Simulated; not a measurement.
# MoClF₅: single points with varied inputs

How do the results and run time of MoClF₅ respond when the settings are drawn wide?

Method: the settings change from run to run; program: unnamed code, Gaussian basis.

### Step 1. The geometry

The structure was relaxed beforehand with PBE0-D4 in a triple-zeta def2 set. Mo takes a core potential in def2 sets; no spin-orbit term is included.

SMILES `[F][Mo]([F])([F])([F])([F])[Cl]`, 7 atoms, charge 0, spin multiplicity 1.

Atoms are counted from 1 here; the program's logs count them from 0.

Bond lengths: F1–Mo2 1.828 Å, Mo2–F3 1.821 Å, Mo2–F4 1.821 Å, Mo2–F5 1.821 Å, Mo2–F6 1.821 Å, Mo2–Cl7 2.244 Å. Angles: F1–Mo2–F3 88.6°, F1–Mo2–F4 88.6°, F1–Mo2–F5 88.6°, F1–Mo2–F6 88.6°, F1–Mo2–Cl7 180.0°, F3–Mo2–F4 90.0°, F3–Mo2–F5 177.2°, F3–Mo2–F6 90.0°, F3–Mo2–Cl7 91.4°, F4–Mo2–F5 90.0°, F4–Mo2–F6 177.2°, F4–Mo2–Cl7 91.4°, F5–Mo2–F6 90.0°, F5–Mo2–Cl7 91.4°, F6–Mo2–Cl7 91.4°.

### Step 2. B3LYP/STO-3G

Set apart from the defaults: a point charge of 1.00 e beside it, D3(BJ) dispersion.

in.yaml

```yaml
crystal:
  periodic: [false, false, false]
  atoms:
    - {symbol: F, position_ang: [0.085452, -1.069115, 1.522041]}
    - {symbol: Mo, position_ang: [0.001563, -0.019578, 0.027872]}
    - {symbol: F, position_ang: [-1.815058, -0.094364, 0.131665]}
    - {symbol: F, position_ang: [0.005258, -1.534911, -0.982190]}
    - {symbol: F, position_ang: [1.822255, 0.004331, -0.003410]}
    - {symbol: F, position_ang: [0.002136, 1.444568, 1.110805]}
    - {symbol: Cl, position_ang: [-0.101607, 1.269059, -1.806783]}
basis:
  gaussian: {orbitals: STO-3G, point_charges: [{charge: 1.00, position_ang: [6.799, -0.123, 0.239]}]}
hamiltonian: {xc: {name: B3LYP}, dispersion: d3bj}
output: {forces: true}
```

The run is started by

```sh
$ dft run in.yaml --threads 4 --pin off --events-out ev --progress --plain --max-ram 11315MiB
```

The log of the run (excerpt; [...] marks lines left out):

```text
Functional definition: B3LYP
  name "B3LYP"
  cite "Stephens, Devlin, Chabalowski & Frisch, J. Phys. Chem. 98, 11623 (1994) doi:10.1021/j100096a001"
  cite "Becke, Phys. Rev. A 38, 3098 (1988) doi:10.1103/PhysRevA.38.3098"
  cite "Lee, Yang & Parr, Phys. Rev. B 37, 785 (1988) doi:10.1103/PhysRevB.37.785"
  cite "Vosko, Wilk & Nusair, Can. J. Phys. 58, 1200 (1980) doi:10.1139/p80-159"
[...]
801 factors; integrals over basis functions are off by at most 2.9e-4 eV
[...]
mean field -132934.31777164 eV, -4885.2460719909 hartree, gradient 1.9e-5 eV, S^2 0.000000; 0 other end points of the search recorded, 0 dependent functions left out
[...]
reference -132934.31792694 eV, -4885.2460776981 hartree; 52, 52 occupied and 9, 9 virtual orbitals, 801 factors
Total energy: -132934.66874565 eV, -4885.2589700479 hartree
Atom 0 at     0.085452    -1.069115     1.522041 Å, force    -0.004710     0.953731    -1.357148 eV/Å
Atom 1 at     0.001563    -0.019578     0.027872 Å, force    -0.720938    -1.855446     2.633663 eV/Å
Atom 2 at    -1.815058    -0.094364     0.131665 Å, force     1.613042     0.054995    -0.075586 eV/Å
Atom 3 at     0.005258    -1.534911    -0.982190 Å, force     0.062671     1.182225     0.818130 eV/Å
Atom 4 at     1.822255     0.004331    -0.003410 Å, force    -1.044935    -0.038027     0.053804 eV/Å
Atom 5 at     0.002136     1.444568     1.110805 Å, force     0.065448    -1.168765    -0.833316 eV/Å
Atom 6 at    -0.101607     1.269059    -1.806783 Å, force     0.029417     0.860648    -1.224305 eV/Å
Dipole moment:    -0.066535    -0.294418     0.418417 e Å
```

Run time: 1.4 s. Hardware: 4 threads of Intel Xeon Platinum 8488C, shared host.

Largest force 3.301 eV/Å, dipole 2.48 D.

### Step 3. wB97/def2-TZVP

Set apart from the defaults: the search for lower states set to light.

in.yaml: that of step 2 with these lines changed.

```diff
@@ -11,4 +11,5 @@
 basis:
-  gaussian: {orbitals: STO-3G, point_charges: [{charge: 1.00, position_ang: [6.799, -0.123, 0.239]}]}
-hamiltonian: {xc: {name: B3LYP}, dispersion: d3bj}
+  gaussian: {orbitals: def2-TZVP}
+hamiltonian: {xc: {name: wB97}}
+scf: {lower_state_search: light}
 output: {forces: true}
```

Launched as before.

The log of the run (excerpt; [...] marks lines left out):

```text
Functional definition: wB97
  name "wB97"
  cite "Chai & Head-Gordon, J. Chem. Phys. 128, 084106 (2008) doi:10.1063/1.2834918"
  cite "Becke, J. Chem. Phys. 107, 8554 (1997) doi:10.1063/1.475007"
[...]
  # The coefficients of nought are those of the uniform gas.
[...]
      + integral(e_c_pw_opposite_spin*poly(b97_u_opposite, 1, cos1, cos2, cos3, cos4))
1344 factors; their error is unknown
363 factors; integrals over basis functions are off by at most 2.1e-5 eV
[...]
mean field -27972.33329726 eV, -1027.9642883459 hartree, gradient 3.5e-5 eV, S^2 0.000000; 0 other end points of the search recorded, 0 dependent functions left out
[...]
reference -27972.33328161 eV, -1027.9642877707 hartree; 38, 38 occupied and 194, 194 virtual orbitals, 1344 factors
Total energy: -27972.33328161 eV, -1027.9642877707 hartree
Atom 0 at     0.085452    -1.069115     1.522041 Å, force     0.004826    -0.059524     0.084718 eV/Å
Atom 1 at     0.001563    -0.019578     0.027872 Å, force    -0.004504     0.057072    -0.081278 eV/Å
Atom 2 at    -1.815058    -0.094364     0.131665 Å, force    -0.038345     0.004076    -0.005909 eV/Å
Atom 3 at     0.005258    -1.534911    -0.982190 Å, force    -0.000495    -0.025863    -0.029305 eV/Å
Atom 4 at     1.822255     0.004331    -0.003410 Å, force     0.037581     0.006121    -0.008695 eV/Å
Atom 5 at     0.002136     1.444568     1.110805 Å, force    -0.000556     0.036406     0.014352 eV/Å
Atom 6 at    -0.101607     1.269059    -1.806783 Å, force     0.001492    -0.018289     0.026117 eV/Å
Dipole moment:    -0.008054     0.100514    -0.143101 e Å
```

Run time: 6.5 s. Hardware: 4 threads of Intel Xeon Platinum 8488C, shared host.

Largest force 0.104 eV/Å, dipole 0.84 D.

### Step 4. B2PLYP/def2-TZVPP

This run has the search for lower states set to full.

in.yaml: that of step 3 with these lines changed.

```diff
@@ -11,5 +11,4 @@
 basis:
-  gaussian: {orbitals: def2-TZVP}
-hamiltonian: {xc: {name: wB97}}
-scf: {lower_state_search: light}
-output: {forces: true}
+  gaussian: {orbitals: def2-TZVPP}
+hamiltonian: {xc: {name: B2PLYP}}
+scf: {lower_state_search: full}
```

Same command.

The log of the run (excerpt; [...] marks lines left out):

```text
Functional definition: B2PLYP
  name "B2PLYP"
  cite "Grimme, J. Chem. Phys. 124, 034108 (2006) doi:10.1063/1.2148954"
  cite "Becke, Phys. Rev. A 38, 3098 (1988) doi:10.1103/PhysRevA.38.3098"
  cite "Lee, Yang & Parr, Phys. Rev. B 37, 785 (1988) doi:10.1103/PhysRevB.37.785"
[...]
1696 factors; integrals over basis functions are off by at most 6.8e-4 eV
[...]
mean field -27944.11789697 eV, -1026.9273915104 hartree, gradient 9.6e-6 eV, S^2 0.000000; 3 other end points of the search recorded, 0 dependent functions left out
10 core orbitals not correlated: weight in the atoms' cores, before any rotation towards them, 1.000 or more for the frozen orbitals, at most 0.000 for the correlated occupied ones
reference -27944.11808735 eV, -1026.9273985065 hartree; 28, 28 occupied and 215, 215 virtual orbitals, 1696 factors
second order -69.10340097 eV of doubles, -0.00000000 eV of singles
Total energy: -27962.77600561 eV, -1027.6130643559 hartree
```

Run time: 14 s. Hardware: 4 threads of Intel Xeon Platinum 8488C, shared host; peak memory 0.86 GiB.

### Step 5. SPW92/def2-mTZVP

Set apart from the defaults: charge +1, multiplicity 2, atoms shaken by 0.03 Å, high accuracy.

in.yaml

```yaml
crystal:
  periodic: [false, false, false]
  atoms:
    - {symbol: F, position_ang: [0.088966, -1.052494, 1.526542]}
    - {symbol: Mo, position_ang: [0.004645, -0.005608, -0.000896]}
    - {symbol: F, position_ang: [-1.851169, -0.119053, 0.117901]}
    - {symbol: F, position_ang: [0.043266, -1.543978, -1.011891]}
    - {symbol: F, position_ang: [1.746834, -0.017711, -0.025795]}
    - {symbol: F, position_ang: [-0.036925, 1.495245, 1.158667]}
    - {symbol: Cl, position_ang: [-0.094414, 1.234911, -1.786385]}
basis:
  gaussian: {orbitals: def2-mTZVP}
total_charge: 1
magnetization: {spin_polarized: true, initial_magnetization: 1}
hamiltonian: {xc: {name: SPW92}}
accuracy: high
```

Launched as before.

The log of the run:

```text
Functional definition: SPW92
  name "SPW92"
  cite "Dirac, Proc. Camb. Phil. Soc. 26, 376 (1930) doi:10.1017/S0305004100016108"
  cite "Slater, Phys. Rev. 81, 385 (1951) doi:10.1103/PhysRev.81.385"
  cite "Perdew & Wang, Phys. Rev. B 45, 13244 (1992) doi:10.1103/PhysRevB.45.13244"
  exchange = slater_x
  correlation = pw_c
2974 factors; integrals over basis functions are off by at most 2.6e-8 eV
mean field evaluation 1: about -27805.6571 eV, gradient 8.9e1 eV
mean field evaluation 2: about -27292.8937 eV, gradient 3.3e2 eV
mean field evaluation 4: about -27797.4074 eV, gradient 1.0e2 eV
mean field evaluation 8: about -27832.4939 eV, gradient 6.8e0 eV
mean field evaluation 16: about -27832.6892 eV, gradient 5.4e-6 eV
mean field evaluation 32: about -27832.5960 eV, gradient 4.5e0 eV
mean field evaluation 64: about -27832.6263 eV, gradient 5.1e-1 eV
mean field -27832.68917711 eV, -1022.8324615845 hartree, gradient 3.4e-8 eV, S^2 0.753331; 10 other end points of the search recorded, 0 dependent functions left out
reference -27832.68918511 eV, -1022.8324618786 hartree; 38, 37 occupied and 112, 113 virtual orbitals, 2974 factors
Total energy: -27832.68918511 eV, -1022.8324618786 hartree
```

Wall time 12 s (4 threads of Intel Xeon Platinum 8488C, shared host); peak memory 0.71 GiB.

⟨S²⟩ 0.753.

### Step 6. r2SCAN0/def2-SVP

Set apart from the defaults: atoms shaken by 0.08 Å, D4 dispersion, high accuracy.

in.yaml

```yaml
crystal:
  periodic: [false, false, false]
  atoms:
    - {symbol: F, position_ang: [0.158647, -1.059751, 1.538398]}
    - {symbol: Mo, position_ang: [-0.059631, 0.034303, 0.102687]}
    - {symbol: F, position_ang: [-1.787371, -0.021486, 0.101636]}
    - {symbol: F, position_ang: [-0.027919, -1.604718, -0.998249]}
    - {symbol: F, position_ang: [1.930640, 0.116552, 0.105622]}
    - {symbol: F, position_ang: [0.042217, 1.595117, 1.084898]}
    - {symbol: Cl, position_ang: [-0.001272, 1.204687, -1.805774]}
basis:
  gaussian: {orbitals: def2-SVP}
hamiltonian: {xc: {name: r2SCAN0}, dispersion: d4}
accuracy: high
```

Launched as before.

The log of the run (excerpt; [...] marks lines left out):

```text
Functional definition: r2SCAN0
  name "r2SCAN0"
  cite "Bursch, Neugebauer, Ehlert & Grimme, J. Chem. Phys. 156, 134105 (2022) doi:10.1063/5.0086040"
  cite "Furness, Kaplan, Ning, Perdew & Sun, J. Phys. Chem. Lett. 11, 8208 (2020) doi:10.1021/acs.jpclett.0c02405"
  cite "Furness, Kaplan, Ning, Perdew & Sun, J. Phys. Chem. Lett. 11, 9248 (2020) doi:10.1021/acs.jpclett.0c03077"
  parent r2scan
[...]
2565 factors; integrals over basis functions are off by at most 2.1e-8 eV
[...]
mean field -27943.40912482 eV, -1026.9013446140 hartree, gradient 3.6e-8 eV, S^2 0.000000; 0 other end points of the search recorded, 0 dependent functions left out
reference -27943.40912616 eV, -1026.9013446633 hartree; 38, 38 occupied and 81, 81 virtual orbitals, 2565 factors
Total energy: -27943.46432029 eV, -1026.9033730102 hartree
```

Run time: 8.5 s. Hardware: 4 threads of Intel Xeon Platinum 8488C, shared host; peak memory 0.72 GiB.

### Step 7. B3LYP5/cc-pVTZ-DK

Options: atoms shaken by 0.08 Å.

in.yaml

```yaml
crystal:
  periodic: [false, false, false]
  atoms:
    - {symbol: F, position_ang: [0.166781, -1.027435, 1.525955]}
    - {symbol: Mo, position_ang: [0.000308, 0.086663, 0.007256]}
    - {symbol: F, position_ang: [-1.837974, -0.190952, -0.006061]}
    - {symbol: F, position_ang: [0.041076, -1.651004, -0.944599]}
    - {symbol: F, position_ang: [1.750898, 0.010704, -0.094336]}
    - {symbol: F, position_ang: [-0.130402, 1.500882, 1.156218]}
    - {symbol: Cl, position_ang: [-0.015137, 1.356702, -1.877011]}
basis:
  gaussian: {orbitals: cc-pVTZ-DK}
hamiltonian: {xc: {name: B3LYP5}}
output: {forces: true}
```

Same command.

The log of the run (excerpt; [...] marks lines left out):

```text
Functional definition: B3LYP5
  name "B3LYP5"
  cite "Stephens, Devlin, Chabalowski & Frisch, J. Phys. Chem. 98, 11623 (1994) doi:10.1021/j100096a001"
  cite "Becke, Phys. Rev. A 38, 3098 (1988) doi:10.1103/PhysRevA.38.3098"
  cite "Lee, Yang & Parr, Phys. Rev. B 37, 785 (1988) doi:10.1103/PhysRevB.37.785"
  cite "Vosko, Wilk & Nusair, Can. J. Phys. 58, 1200 (1980) doi:10.1139/p80-159"
[...]
1685 factors; their error is unknown
[...]
mean field -136322.82645399 eV, -5009.7714692536 hartree, gradient 6.3e-5 eV, S^2 0.000000; 0 other end points of the search recorded, 0 dependent functions left out
[...]
reference -136322.82678042 eV, -5009.7714812497 hartree; 52, 52 occupied and 209, 209 virtual orbitals, 1685 factors
Total energy: -136322.82678042 eV, -5009.7714812497 hartree
Relativity: scalar
Atom 0 at     0.166781    -1.027435     1.525955 Å, force    -0.223199     0.942559    -0.693329 eV/Å
Atom 1 at     0.000308     0.086663     0.007256 Å, force    -2.846151    -3.834893    -0.283665 eV/Å
Atom 2 at    -1.837974    -0.190952    -0.006061 Å, force     0.775732     0.378268    -0.007476 eV/Å
Atom 3 at     0.041076    -1.651004    -0.944599 Å, force    -0.110962     2.483296     0.930998 eV/Å
Atom 4 at     1.750898     0.010704    -0.094336 Å, force     2.518625     0.188289    -0.036600 eV/Å
Atom 5 at    -0.130402     1.500882     1.156218 Å, force     0.057349    -0.029526    -0.160290 eV/Å
Atom 6 at    -0.015137     1.356702    -1.877011 Å, force    -0.171394    -0.127994     0.250362 eV/Å
Dipole moment:     0.104543     0.500091    -0.166114 e Å
```

It took 9.5 s on 4 threads of Intel Xeon Platinum 8488C, shared host; peak memory 1.1 GiB.

Largest force 4.784 eV/Å, dipole 2.58 D.

### Step 8. MP2/def2-TZVPP

Options: charge +1, multiplicity 2, atoms shaken by 0.08 Å, correlated electrons set to all.

in.yaml

```yaml
crystal:
  periodic: [false, false, false]
  atoms:
    - {symbol: F, position_ang: [0.065249, -1.140027, 1.527239]}
    - {symbol: Mo, position_ang: [-0.023416, -0.057279, -0.067471]}
    - {symbol: F, position_ang: [-1.783699, 0.057948, 0.215085]}
    - {symbol: F, position_ang: [-0.038561, -1.587497, -0.892329]}
    - {symbol: F, position_ang: [1.690840, 0.110588, 0.100059]}
    - {symbol: F, position_ang: [-0.105383, 1.332909, 1.094291]}
    - {symbol: Cl, position_ang: [-0.164132, 1.310312, -1.829683]}
basis:
  gaussian: {orbitals: def2-TZVPP}
total_charge: 1
magnetization: {spin_polarized: true, initial_magnetization: 1}
hamiltonian: {xc: {name: HF}}
correlation: {method: mp2, electrons: all}
```

Same command.

The log of the run (excerpt; [...] marks lines left out):

```text
Functional definition: HF
  name "HF"
  cite "Fock, Z. Phys. 61, 126 (1930) doi:10.1007/BF01340294"
  parent pbe
[...]
1691 factors; integrals over basis functions are off by at most 8.9e-4 eV
[...]
mean field -27866.88208458 eV, -1024.0890277571 hartree, gradient 1.9e-6 eV, S^2 1.611718; 21 other end points of the search recorded, 0 dependent functions left out
reference -27866.88208458 eV, -1024.0890277571 hartree; 38, 37 occupied and 215, 216 virtual orbitals, 1691 factors
second order -59.00330268 eV of doubles, -0.00000000 eV of singles
Total energy: -27925.88538726 eV, -1026.2573591368 hartree
```

It took 2.8 min on 4 threads of Intel Xeon Platinum 8488C, shared host; peak memory 0.95 GiB.

⟨S²⟩ 1.612. The spin excess of 0.86 shows a contaminated determinant.

### Step 9. B97/def2-SVPD

Set apart from the defaults: atoms shaken by 0.08 Å.

in.yaml

```yaml
crystal:
  periodic: [false, false, false]
  atoms:
    - {symbol: F, position_ang: [0.105150, -1.129762, 1.389296]}
    - {symbol: Mo, position_ang: [-0.021613, -0.075727, -0.120587]}
    - {symbol: F, position_ang: [-1.854330, -0.081347, 0.063373]}
    - {symbol: F, position_ang: [0.063953, -1.607009, -0.980390]}
    - {symbol: F, position_ang: [1.832098, 0.049398, -0.087040]}
    - {symbol: F, position_ang: [-0.039553, 1.508516, 1.108110]}
    - {symbol: Cl, position_ang: [-0.120580, 1.166228, -1.835633]}
basis:
  gaussian: {orbitals: def2-SVPD}
hamiltonian: {xc: {name: B97}}
output: {forces: true}
```

The command is unchanged.

The log of the run (excerpt; [...] marks lines left out):

```text
Functional definition: B97
  name "B97"
  cite "Becke, J. Chem. Phys. 107, 8554 (1997) doi:10.1063/1.475007"
[...]
      + integral(e_c_pw_opposite_spin*poly(b97_u_opposite, cos0, cos1, cos2))
1535 factors; their error is unknown
[...]
mean field -27947.73615941 eV, -1027.0603602023 hartree, gradient 2.6e-5 eV, S^2 0.000000; 0 other end points of the search recorded, 0 dependent functions left out
[...]
reference -27947.73620030 eV, -1027.0603617049 hartree; 38, 38 occupied and 138, 138 virtual orbitals, 1535 factors
Total energy: -27947.73620030 eV, -1027.0603617049 hartree
Atom 0 at     0.105150    -1.129762     1.389296 Å, force    -0.069066     0.027548     0.424675 eV/Å
Atom 1 at    -0.021613    -0.075727    -0.120587 Å, force     0.562096     2.605355     5.793555 eV/Å
Atom 2 at    -1.854330    -0.081347     0.063373 Å, force     0.139273    -0.177058    -0.154072 eV/Å
Atom 3 at     0.063953    -1.607009    -0.980390 Å, force    -0.075841    -2.036218    -1.646366 eV/Å
Atom 4 at     1.832098     0.049398    -0.087040 Å, force    -0.460053     0.008743    -0.072809 eV/Å
Atom 5 at    -0.039553     1.508516     1.108110 Å, force     0.073365    -2.177014    -1.702497 eV/Å
Atom 6 at    -0.120580     1.166228    -1.835633 Å, force    -0.169773     1.748644    -2.642486 eV/Å
Dipole moment:    -0.069089    -0.015083    -0.644281 e Å
```

It took 5.5 s on 4 threads of Intel Xeon Platinum 8488C, shared host; peak memory 0.64 GiB.

Largest force 6.377 eV/Å, dipole 3.11 D.

### Step 10. RPA/ANO-RCC-VTZP

This run has multiplicity 3, atoms shaken by 0.08 Å, correlated electrons set to all.

in.yaml

```yaml
crystal:
  periodic: [false, false, false]
  atoms:
    - {symbol: F, position_ang: [0.141625, -1.102066, 1.628058]}
    - {symbol: Mo, position_ang: [-0.081946, -0.097836, 0.035082]}
    - {symbol: F, position_ang: [-1.993842, -0.219540, 0.137261]}
    - {symbol: F, position_ang: [0.016860, -1.492433, -1.022659]}
    - {symbol: F, position_ang: [1.658305, 0.058371, -0.121008]}
    - {symbol: F, position_ang: [0.090777, 1.562430, 1.091517]}
    - {symbol: Cl, position_ang: [-0.131732, 1.208242, -1.829675]}
basis:
  gaussian: {orbitals: ANO-RCC-VTZP}
magnetization: {spin_polarized: true, initial_magnetization: 2}
hamiltonian: {xc: {name: HF}}
correlation: {method: rpa, electrons: all}
```

The command is unchanged.

The log of the run (excerpt; [...] marks lines left out):

```text
Functional definition: HF
  name "HF"
  cite "Fock, Z. Phys. 61, 126 (1930) doi:10.1007/BF01340294"
  parent pbe
[...]
1684 factors; integrals over basis functions are off by at most 8.8e-4 eV
[...]
mean field -136191.73406514 eV, -5004.9539128211 hartree, gradient 4.3e-6 eV, S^2 2.017883; 15 other end points of the search recorded, 0 dependent functions left out
reference -136191.73406514 eV, -5004.9539128211 hartree; 53, 51 occupied and 199, 201 virtual orbitals, 1684 factors
Total energy: -136256.81150976 eV, -5007.3454647998 hartree
Relativity: scalar
```

Run time: 3.4 min. Hardware: 4 threads of Intel Xeon Platinum 8488C, shared host; peak memory 1.4 GiB.

⟨S²⟩ 2.018.

### Step 11. The runs in one table

```
            level  charge  multiplicity               geometry  functions  energy (eV)     time
     B3LYP/STO-3G       0             1  relaxed, point charge         61  -132934.669    1.4 s
   wB97/def2-TZVP       0             1                relaxed        232   -27972.333    6.5 s
B2PLYP/def2-TZVPP       0             1                relaxed        253   -27962.776     14 s
 SPW92/def2-mTZVP       1             2                 shaken        150   -27832.689     12 s
 r2SCAN0/def2-SVP       0             1                 shaken        119   -27943.464    8.5 s
B3LYP5/cc-pVTZ-DK       0             1                 shaken        261  -136322.827    9.5 s
   MP2/def2-TZVPP       1             2                 shaken        253   -27925.885  2.8 min
    B97/def2-SVPD       0             1                 shaken        176   -27947.736    5.5 s
 RPA/ANO-RCC-VTZP       0             3                 shaken        252  -136256.812  3.4 min
```

### Step 12. What came out

| quantity | value |
| --- | --- |
| runs | 9 |
| quickest | B3LYP/STO-3G, 1.4 s |
| slowest | RPA/ANO-RCC-VTZP, 3.4 min |
| spread of total energies, same state and geometry | 9.6 eV |

What this shows: Run time spans a factor of 151, from B3LYP/STO-3G to RPA/ANO-RCC-VTZP. The jobs differ in tasks and options as well as level. At the PBE0-D4/def2-TZVP geometry and in the same state, the sound runs without point charges leave forces up to 0.10 eV/Å (wB97/def2-TZVP), against 6.4 eV/Å where the atoms were moved.
